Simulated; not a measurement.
**Li3Ag: a trial structure relaxed**

Aim: relax Li3Ag from this start, structure listed in a database for this formula (I4/mmm, No. 139), and see where it ends.

Computed with an electronic-structure code (DFT r2SCAN, scalar-relativistic, plane waves, PAW, unless a step's input says otherwise).

### 1 The structure to begin with

The structure is tetragonal, space group I4/mmm (No. 139). The conventional cell has a = 4.218 Å, b = 4.218 Å, c = 7.337 Å, α = 90.00°, β = 90.00°, γ = 90.00°. Li (site symmetry -4m2) is surrounded by 8 Li at 2.80 to 2.98 Å and 4 Ag at 2.80 Å. Li (site symmetry 4/mmm) is surrounded by 8 Li at 2.80 Å and 4 Ag at 2.98 Å. Ag (site symmetry 4/mmm) has 12 Li at 2.80 to 2.98 Å as nearest neighbours.

As a file:

```
CELL_PARAMETERS angstrom
-2.10912 2.10912 3.66858
2.10912 -2.10912 3.66858
2.10912 2.10912 -3.66858
ATOMIC_POSITIONS crystal
Li 0.25000 0.75000 0.50000
Li 0.75000 0.25000 0.50000
Li 0.50000 0.50000 0.00000
Ag 0.00000 0.00000 0.00000
```

### 2 A first look at the start

File input.yaml:

```yaml
crystal:
  lattice:
    - [-2.10912455, 2.10912455, 3.66858413]
    - [2.10912455, -2.10912455, 3.66858413]
    - [2.10912455, 2.10912455, -3.66858413]
  atoms:
    - { symbol: Li, position: [0.25, 0.75, 0.5] }
    - { symbol: Li, position: [0.75, 0.25, 0.5] }
    - { symbol: Li, position: [0.5, 0.5, 0.0] }
    - { symbol: Ag, position: [0.0, 0.0, 0.0] }
basis:
  ecutwfc: 500
kpoints:
  mp_grid: { grid: [6, 6, 6] }
hamiltonian:
  xc: r2scan
scf:
  occupations: { method: gaussian, width: 0.1 }
  lower_state_search: "off"
output:
  forces: true
  stress: true
  eigenvalues: true
```

Command:

```bash
$ dft run input.yaml --threads 1 --pin off --max-ram 2560MiB --backend cpu --events-out ev --progress --plain --runs-dir out
```

What it wrote:

```text
[... 33 lines left out ...]
SCF 1 converged in 6 iterations: F = -8219.812609 eV  dr2 = 2.79e-8
SCF converged after 6 iterations
Free energy (F): -8219.812609 eV
Harris-Foulkes:  -8219.812609 eV  (|F-HF|=5.86e-9)
Internal energy: -8219.811103 eV  (E = F + TS)
E sigma→0 (E₀):  -8219.811856 eV
Entropy (-TS):   -0.001506 eV (-0.376 meV/atom)
Fermi energy:    5.879488 eV
--- Per-component energies (eV) ---
  E_band       = -714.588345
  E_kinetic    = 593.602276
  E_local      = -3861.071943  (includes V_loc(G=0)·N_el)
  E_nonlocal   = -20.106569
  E_hartree    = 1665.952926
  E_xc         = -208.832710
  E_vxc        = -307.994242  (∫ρ·V_xc dr)
  E_paw        = -3986.864687  (= ΣΔE_a)
  E_vpaw       = -473.665434  (= ΣTr[D̂ρ^β])
  E_aug_tail   = -0.000241  (compensation charges beyond the density's cutoff)
  E_vtau       = 22.749848  (kinetic-family band-sum trace: ∫τ·v_τ [+ j·A + Jᵃ·Aᵃ] dr)
  E_ewald      = -2401.980845
  E_core_change = -0.509311  (= ΣΔE_core)
  E_smearing   = -0.001506  (= −TS)
  E_closure    = 0.000000  (closes the sum)
  Σ components = -8219.812609   (vs F -8219.812609, Δ=0.00e0)
--- Forces (eV/Å), atoms counted from 1 ---
  atom   1  Li     0.00000000     0.00000000     0.00000000
  atom   2  Li     0.00000000     0.00000000     0.00000000
  atom   3  Li     0.00000000     0.00000000    -0.00000000
  atom   4  Ag     0.00000000     0.00000000    -0.00000000
  max |Σ_I F_I| component: 4.34e-18 eV/Å
--- Stress (GPa, compression-positive) ---
        0.392117       0.000000       0.000000
        0.000000       0.392117       0.000000
       -0.000000      -0.000000       1.041921
  P = ⅓ Tr σ = 0.6087 GPa (6.087 kbar)
--- Band table (eV; the first three rows and the last of 30) ---
  k-point 0: bands = ["-89.0220", "-51.6131", "-51.6131", "-51.6049", "-42.0758", "-41.7468", "-41.7299", "0.3894", "0.7777", "0.9005", "0.9005", "1.0084", "1.1169", "9.5479", "10.0963", "10.0963", "10.7542", "11.0494"]
  k-point 1: bands = ["-89.0220", "-51.6133", "-51.6133", "-51.6049", "-42.0753", "-41.7449", "-41.7321", "0.7679", "0.8681", "0.8863", "0.9163", "1.0327", "1.0793", "8.1881", "8.2308", "9.6245", "10.1702", "11.0689"]
  k-point 2: bands = ["-89.0220", "-51.6136", "-51.6135", "-51.6049", "-42.0743", "-41.7411", "-41.7365", "0.7721", "0.8578", "0.9827", "1.0984", "1.1233", "2.1682", "6.4049", "6.4195", "7.4527", "9.5571", "11.1099"]
  k-point 29: bands = ["-89.0220", "-51.6132", "-51.6132", "-51.6051", "-42.0741", "-41.7474", "-41.7307", "0.7005", "0.8044", "1.1174", "1.1174", "1.1541", "2.6621", "3.7533", "6.9931", "6.9931", "10.8244", "12.5829"]
```

It took 11 s on 1 thread of Arm Neoverse N1, shared host; peak memory 0.54 GiB.

Read-out: pressure 0.6 GPa, largest force 0.00 eV/Å, gap on this mesh none (metal). By this gap the next run takes a mesh of 16×16×16.

(Part 1 of 2 ends here.)
